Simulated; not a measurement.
# C2H6AlClO: one molecule under many settings

How do the results and run time of C2H6AlClO respond when the settings are drawn wide?

Computed with an electronic-structure code, Gaussian basis. Level: the settings change from run to run.

## (1) The relaxed structure

An earlier PBE0-D4 in a triple-zeta def2 set relaxation fixed the geometry.

11 atoms, charge 0, spin multiplicity 1.

Atoms are counted from 1 here; the program's logs count them from 0.

Bond lengths: C1–C2 1.528 Å, C1–H6 1.093 Å, C1–H7 1.093 Å, C1–H8 1.094 Å, C2–Al3 1.941 Å, C2–H9 1.097 Å, C2–H10 1.097 Å, Al3–O4 1.690 Å, Al3–Cl5 2.106 Å, O4–H11 0.956 Å. Angles: C2–C1–H6 111.7°, C2–C1–H7 111.7°, C2–C1–H8 111.6°, H6–C1–H7 106.7°, H6–C1–H8 107.4°, H7–C1–H8 107.4°, C1–C2–Al3 116.1°, C1–C2–H9 110.6°, C1–C2–H10 110.6°, Al3–C2–H9 107.1°, Al3–C2–H10 107.1°, H9–C2–H10 104.6°, C2–Al3–O4 120.3°, C2–Al3–Cl5 121.5°, O4–Al3–Cl5 118.2°, Al3–O4–H11 123.5°.

## (2) B3LYP5/STO-3G

Set apart from the defaults: unrestricted orbitals, atoms shaken by 0.08 Å, density fitting with cc-pVTZ-jkfit.

Contents of in.yaml:

```yaml
crystal:
  periodic: [false, false, false]
  atoms:
    - {symbol: C, position_ang: [-0.758000, -0.141485, -1.471472]}
    - {symbol: C, position_ang: [-0.068986, -0.604167, -0.263154]}
    - {symbol: Al, position_ang: [0.485229, 0.384701, 1.113620]}
    - {symbol: O, position_ang: [1.181124, -0.005178, 2.392229]}
    - {symbol: Cl, position_ang: [0.135998, 2.547420, 0.793260]}
    - {symbol: H, position_ang: [0.076048, 0.358690, -1.900277]}
    - {symbol: H, position_ang: [-1.441404, 0.474431, -1.337120]}
    - {symbol: H, position_ang: [-0.964104, -0.952380, -2.140096]}
    - {symbol: H, position_ang: [0.638191, -1.417458, -0.358096]}
    - {symbol: H, position_ang: [-0.782155, -1.347837, 0.339381]}
    - {symbol: H, position_ang: [1.624778, 0.671006, 3.227369]}
basis:
  gaussian: {orbitals: STO-3G, fitting: {mean_field: cc-pVTZ-jkfit}}
magnetization: {spin_polarized: true, initial_magnetization: 0}
hamiltonian: {xc: {name: B3LYP5}}
output: {forces: true}
```

Launch:

```bash
$ dft run in.yaml --threads 4 --pin off --events-out ev --progress --plain --max-ram 10444MiB
```

The program printed (excerpt; [...] marks lines left out):

```text
Functional definition: B3LYP5
  name "B3LYP5"
  cite "Stephens, Devlin, Chabalowski & Frisch, J. Phys. Chem. 98, 11623 (1994) doi:10.1021/j100096a001"
  cite "Becke, Phys. Rev. A 38, 3098 (1988) doi:10.1103/PhysRevA.38.3098"
  cite "Lee, Yang & Parr, Phys. Rev. B 37, 785 (1988) doi:10.1103/PhysRevB.37.785"
  cite "Vosko, Wilk & Nusair, Can. J. Phys. 58, 1200 (1980) doi:10.1139/p80-159"
[...]
659 factors; integrals over basis functions are off by at most 8.3e-4 eV
[...]
mean field -23063.13859505 eV, -847.5547106114 hartree, gradient 1.4e-5 eV, S^2 0.000000; 0 other end points of the search recorded, 0 dependent functions left out
[...]
reference -23063.13880225 eV, -847.5547182259 hartree; 28, 28 occupied and 11, 11 virtual orbitals, 659 factors
Total energy: -23063.13880225 eV, -847.5547182259 hartree
Atom 0 at    -0.758000    -0.141485    -1.471472 Å, force     8.801075    -5.873506    -2.724384 eV/Å
Atom 1 at    -0.068986    -0.604167    -0.263154 Å, force    -2.720747    -6.417827     4.413080 eV/Å
Atom 2 at     0.485229     0.384701     1.113620 Å, force    -2.965879     7.004309    -5.133466 eV/Å
Atom 3 at     1.181124    -0.005178     2.392229 Å, force     5.897903     0.302629    10.794730 eV/Å
Atom 4 at     0.135998     2.547420     0.793260 Å, force     0.280489    -1.460055     0.415571 eV/Å
Atom 5 at     0.076048     0.358690    -1.900277 Å, force     0.556546     1.455087    -1.899953 eV/Å
Atom 6 at    -1.441404     0.474431    -1.337120 Å, force    -8.345759     6.851303     1.584184 eV/Å
Atom 7 at    -0.964104    -0.952380    -2.140096 Å, force    -0.958557    -0.745392    -0.621908 eV/Å
Atom 8 at     0.638191    -1.417458    -0.358096 Å, force     1.350775     0.029353    -1.657536 eV/Å
Atom 9 at    -0.782155    -1.347837     0.339381 Å, force     0.414101     1.865983    -0.980382 eV/Å
Atom 10 at     1.624778     0.671006     3.227369 Å, force    -2.309947    -3.011883    -4.189937 eV/Å
Dipole moment:     0.245535    -0.715122     0.333228 e Å
```

It took 0.8 s on 4 threads of Arm Neoverse V2, shared host.

Largest force 12.305 eV/Å, dipole 3.97 D, ⟨S²⟩ 0.000.

## (3) LC-wPBE/6-31++G**

This run has a grid of angular degree 11.

Contents of in.yaml:

```yaml
crystal:
  periodic: [false, false, false]
  atoms:
    - {symbol: C, position_ang: [-0.715811, -0.198289, -1.511895]}
    - {symbol: C, position_ang: [-0.078889, -0.757513, -0.240853]}
    - {symbol: Al, position_ang: [0.497307, 0.549627, 1.073168]}
    - {symbol: O, position_ang: [1.222561, 0.046449, 2.513844]}
    - {symbol: Cl, position_ang: [0.243281, 2.616258, 0.754337]}
    - {symbol: H, position_ang: [-0.030703, 0.459000, -2.052567]}
    - {symbol: H, position_ang: [-1.608167, 0.392322, -1.291461]}
    - {symbol: H, position_ang: [-1.013083, -0.996368, -2.198053]}
    - {symbol: H, position_ang: [0.794088, -1.375261, -0.485252]}
    - {symbol: H, position_ang: [-0.768184, -1.442889, 0.267697]}
    - {symbol: H, position_ang: [1.523102, 0.649763, 3.191637]}
basis:
  gaussian: {orbitals: "6-31++G**", final_grid: {core_spheres: 5, valence_spheres: 4, degree: 11}}
hamiltonian: {xc: {name: LC-wPBE}}
output: {forces: true}
```

The command is unchanged.

The program printed (excerpt; [...] marks lines left out):

```text
Functional definition: LC-wPBE
  name "LC-wPBE"
  cite "Vydrov & Scuseria, J. Chem. Phys. 125, 234109 (2006) doi:10.1063/1.2409292"
  cite "Heyd & Scuseria, J. Chem. Phys. 120, 7274 (2004) doi:10.1063/1.1668634"
  cite "Ernzerhof & Perdew, J. Chem. Phys. 109, 3313 (1998) doi:10.1063/1.476928"
  cite "Perdew, Burke & Ernzerhof, Phys. Rev. Lett. 77, 3865 (1996) doi:10.1103/PhysRevLett.77.3865"
  parent pbe
[...]
1385 factors; their error is unknown
501 factors; integrals over basis functions are off by at most 2.7e-5 eV
[...]
mean field -23333.61586456 eV, -857.4945669295 hartree, gradient 3.7e-5 eV, S^2 0.000000; 0 other end points of the search recorded, 0 dependent functions left out
[...]
reference -23333.61586457 eV, -857.4945669300 hartree; 28, 28 occupied and 111, 111 virtual orbitals, 1385 factors
Total energy: -23333.61586457 eV, -857.4945669300 hartree
[...]
Atom 1 at    -0.078889    -0.757513    -0.240853 Å, force     0.041098     0.098307     0.093665 eV/Å
Atom 2 at     0.497307     0.549627     1.073168 Å, force    -0.254529    -0.095304    -0.538571 eV/Å
Atom 3 at     1.222561     0.046449     2.513844 Å, force     0.169248     0.074393     0.360894 eV/Å
Atom 4 at     0.243281     2.616258     0.754337 Å, force     0.016500    -0.066203     0.024808 eV/Å
Atom 5 at    -0.030703     0.459000    -2.052567 Å, force     0.026058     0.010072    -0.026552 eV/Å
Atom 6 at    -1.608167     0.392322    -1.291461 Å, force    -0.038711     0.005865     0.005669 eV/Å
Atom 7 at    -1.013083    -0.996368    -2.198053 Å, force    -0.008001    -0.013332    -0.017440 eV/Å
Atom 8 at     0.794088    -1.375261    -0.485252 Å, force     0.000674    -0.004258    -0.023002 eV/Å
Atom 9 at    -0.768184    -1.442889     0.267697 Å, force    -0.017663    -0.007023    -0.012827 eV/Å
Atom 10 at     1.523102     0.649763     3.191637 Å, force     0.067771    -0.032806     0.136840 eV/Å
Dipole moment:     0.019568    -0.185559     0.022855 e Å
```

Run time: 1.2 s. Hardware: 4 threads of Arm Neoverse V2, shared host.

Largest force 0.603 eV/Å, dipole 0.90 D.

## (4) PBE0-DH/aug-cc-pVTZ

Options: relativity set to none, high accuracy.

Edit in.yaml of step 3 so:

```diff
@@ -15,4 +15,5 @@
 basis:
-  gaussian: {orbitals: "6-31++G**", final_grid: {core_spheres: 5, valence_spheres: 4, degree: 11}}
-hamiltonian: {xc: {name: LC-wPBE}}
+  gaussian: {orbitals: aug-cc-pVTZ}
+hamiltonian: {xc: {name: PBE0-DH}, pseudopotentials: {relativity: none}}
+accuracy: high
 output: {forces: true}
```

Same command.

The program printed (excerpt; [...] marks lines left out):

```text
Functional definition: PBE0-DH
  name "PBE0-DH"
  cite "Brémond & Adamo, J. Chem. Phys. 135, 024106 (2011) doi:10.1063/1.3604569"
  cite "Perdew, Burke & Ernzerhof, Phys. Rev. Lett. 77, 3865 (1996) doi:10.1103/PhysRevLett.77.3865"
[...]
5673 factors; integrals over basis functions are off by at most 3.7e-9 eV
[...]
mean field -23328.34299927 eV, -857.3007927044 hartree, gradient 1.0e-8 eV, S^2 0.000000; 0 other end points of the search recorded, 0 dependent functions left out
13 core orbitals not correlated: weight in the atoms' cores, before any rotation towards them, 1.000 or more for the frozen orbitals, at most 0.000 for the correlated occupied ones
reference -23328.34300258 eV, -857.3007928261 hartree; 15, 15 occupied and 348, 348 virtual orbitals, 5673 factors
second order -29.01058450 eV of doubles, -0.00000000 eV of singles
[...]
Atom 1 at    -0.078889    -0.757513    -0.240853 Å, force    -0.005412    -0.098007    -0.019463 eV/Å
Atom 2 at     0.497307     0.549627     1.073168 Å, force    -0.039026    -0.032110    -0.088048 eV/Å
Atom 3 at     1.222561     0.046449     2.513844 Å, force     0.109590     0.184809     0.244935 eV/Å
Atom 4 at     0.243281     2.616258     0.754337 Å, force     0.001305     0.014184     0.005070 eV/Å
Atom 5 at    -0.030703     0.459000    -2.052567 Å, force    -0.083809    -0.087984     0.075404 eV/Å
Atom 6 at    -1.608167     0.392322    -1.291461 Å, force     0.116751    -0.079600    -0.021620 eV/Å
Atom 7 at    -1.013083    -0.996368    -2.198053 Å, force     0.041699     0.107321     0.095755 eV/Å
Atom 8 at     0.794088    -1.375261    -0.485252 Å, force    -0.114296     0.077735     0.022768 eV/Å
Atom 9 at    -0.768184    -1.442889     0.267697 Å, force     0.082587     0.085800    -0.073207 eV/Å
Atom 10 at     1.523102     0.649763     3.191637 Å, force    -0.079435    -0.184417    -0.181477 eV/Å
Dipole moment:     0.006552    -0.168065    -0.002298 e Å
```

Run time: 2.5 min. Hardware: 4 threads of Arm Neoverse V2, shared host; peak memory 4.9 GiB.

Largest force 0.326 eV/Å, dipole 0.81 D.

## (5) B2PLYP/def2-SVPD

Options: charge -1, multiplicity 2.

Edit in.yaml of step 4 so:

```diff
@@ -15,5 +15,6 @@
 basis:
-  gaussian: {orbitals: aug-cc-pVTZ}
-hamiltonian: {xc: {name: PBE0-DH}, pseudopotentials: {relativity: none}}
-accuracy: high
+  gaussian: {orbitals: def2-SVPD}
+total_charge: -1
+magnetization: {spin_polarized: true, initial_magnetization: 1}
+hamiltonian: {xc: {name: B2PLYP}}
 output: {forces: true}
```

Same command.

The program printed (excerpt; [...] marks lines left out):

```text
Functional definition: B2PLYP
  name "B2PLYP"
  cite "Grimme, J. Chem. Phys. 124, 034108 (2006) doi:10.1063/1.2148954"
  cite "Becke, Phys. Rev. A 38, 3098 (1988) doi:10.1103/PhysRevA.38.3098"
  cite "Lee, Yang & Parr, Phys. Rev. B 37, 785 (1988) doi:10.1103/PhysRevB.37.785"
[...]
1556 factors; integrals over basis functions are off by at most 1.0e-3 eV
[...]
mean field -23315.31916125 eV, -856.8221754849 hartree, gradient 6.3e-6 eV, S^2 0.750869; 2 other end points of the search recorded, 0 dependent functions left out
13 core orbitals not correlated: weight in the atoms' cores, before any rotation towards them, 1.000 or more for the frozen orbitals, at most 0.000 for the correlated occupied ones
reference -23315.31932858 eV, -856.8221816342 hartree; 16, 15 occupied and 133, 134 virtual orbitals, 1556 factors
second order -24.29964538 eV of doubles, -0.00000000 eV of singles
[...]
Atom 1 at    -0.078889    -0.757513    -0.240853 Å, force    -0.093280    -0.011348    -0.195577 eV/Å
Atom 2 at     0.497307     0.549627     1.073168 Å, force    -0.142466    -0.330203    -0.323344 eV/Å
Atom 3 at     1.222561     0.046449     2.513844 Å, force     0.353753    -0.739102     0.653009 eV/Å
Atom 4 at     0.243281     2.616258     0.754337 Å, force    -0.179645     1.061995    -0.265843 eV/Å
Atom 5 at    -0.030703     0.459000    -2.052567 Å, force     0.185999     0.164849    -0.107484 eV/Å
Atom 6 at    -1.608167     0.392322    -1.291461 Å, force    -0.211099     0.147638     0.083772 eV/Å
Atom 7 at    -1.013083    -0.996368    -2.198053 Å, force    -0.100401    -0.164177    -0.222664 eV/Å
Atom 8 at     0.794088    -1.375261    -0.485252 Å, force     0.290159    -0.115553    -0.066042 eV/Å
Atom 9 at    -0.768184    -1.442889     0.267697 Å, force    -0.223623    -0.137859     0.181389 eV/Å
Atom 10 at     1.523102     0.649763     3.191637 Å, force     0.132385     0.273583     0.300142 eV/Å
Dipole moment:    -0.295573    -0.075960    -0.620051 e Å
```

It took 19 s on 4 threads of Arm Neoverse V2, shared host; peak memory 0.94 GiB.

Largest force 1.109 eV/Å, ⟨S²⟩ 0.751.

## (6) wB97X-V/ANO-RCC-VTZP

Options: a grid of angular degree 11.

Edit in.yaml of step 5 so:

```diff
@@ -15,6 +15,3 @@
 basis:
-  gaussian: {orbitals: def2-SVPD}
-total_charge: -1
-magnetization: {spin_polarized: true, initial_magnetization: 1}
-hamiltonian: {xc: {name: B2PLYP}}
-output: {forces: true}
+  gaussian: {orbitals: ANO-RCC-VTZP, final_grid: {core_spheres: 5, valence_spheres: 4, degree: 11}}
+hamiltonian: {xc: {name: wB97X-V}}
```

The command is unchanged.

The program printed (excerpt; [...] marks lines left out):

```text
Functional definition: wB97X-V
  name "wB97X-V"
  cite "Mardirossian & Head-Gordon, Phys. Chem. Chem. Phys. 16, 9904 (2014) doi:10.1039/C3CP54374A"
  cite "Becke, J. Chem. Phys. 107, 8554 (1997) doi:10.1063/1.475007"
  cite "Vydrov & Van Voorhis, J. Chem. Phys. 133, 244103 (2010) doi:10.1063/1.3521275"
[...]
      + integral(e_c_pw_opposite_spin*poly(b97_u_opposite, cos0, cos1)) + vv10(b, c)
1708 factors; their error is unknown
445 factors; integrals over basis functions are off by at most 8.3e-6 eV
[...]
mean field -23394.02829888 eV, -859.7146829421 hartree, gradient 5.1e-5 eV, S^2 0.000000; 0 other end points of the search recorded, 0 dependent functions left out
reference -23394.02829509 eV, -859.7146828027 hartree; 28, 28 occupied and 214, 214 virtual orbitals, 1708 factors
Total energy: -23394.02829509 eV, -859.7146828027 hartree
Relativity: scalar
```

Wall time 8.5 s (4 threads of Arm Neoverse V2, shared host); peak memory 0.82 GiB.

[end of part 1 of 2]
